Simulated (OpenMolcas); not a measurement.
# Rh²⁺ among point charges: CASSCF and CASPT2 levels and susceptibility, part 2 of 2

Aim: the splitting of the states of Rh²⁺ in the field of 6 point charges, its lowest levels with spin-orbit coupling and its magnetic susceptibility.

OpenMolcas 26.06; ANO-RCC-VDZP, DKH2, active space 7 electrons in 5 orbitals (4d), orbitals: per spin and parity. Surroundings: 6 point charges of -1.7 e arranged as a trigonal antiprism (D3d), 2.11 Å from the ion, with a polar angle of 48.2° against the regular 54.74°.

### Step 8. Summary of results

This closing draws on all 2 parts.

| quantity | value |
| --- | --- |
| method | SS-CASPT2, IPEA 0.25, imaginary shift 0.1 (closed shells correlated: 4s 4p) |
| spin-free ground state | 4E, 2-fold in its orbital part |
| first state of the same spin within the active space | 4A2 at 6480 cm⁻¹ |
| lowest level | 2-fold E1/2, g = 0.28, 0.28, 9.64 |
| next level | 554.0 cm⁻¹ |
| χT at 300 K | 3.50 cm³ K/mol |
| effective moment at 300 K | 5.29 μB |

Cost by method:

```
                                              method  time of its own steps  time with the reference
                                           A. CASSCF                  8.1 s                    8.1 s
B. SS-CASPT2, IPEA 0.25, imaginary shift 0.1, +4s 4p                  2.5 s                     11 s
```

Times are of one thread on a shared host.

**Reading.** The spin-free ground state (4E) comes to 98 % from free-ion F terms and keeps the highest spin of the shell. χT at 300 K is 3.50, against 1.88 cm³ K/mol for the spin alone, so orbital moment adds to it. An active space of the d shell alone favours high spin; real ions in strong fields can be low spin. CASPT2 does not keep the components of a term degenerate, and the means are used. Reference weights range from 0.83 to 0.93, which points to intruder states or a small active space for some roots. The field of point charges can differ much from that of real complexes. With metal d orbitals alone active, the gaps between spin states are rough; where two lie within a few thousand cm-1, their order is open. Point charges carry no covalency, so the field is a model and not that of real ligands.

Run times: of two timed runs behind this, the shorter needed 2.5 s of wall time and the longer 8.1 s, on one thread of Intel Xeon 6975P-C (Granite Rapids). Launch command: `OMP_NUM_THREADS=1 MOLCAS_MEM=1689 MOLCAS_PROJECT=a pymolcas a.inp > a.log`. The machines were shared with other jobs.
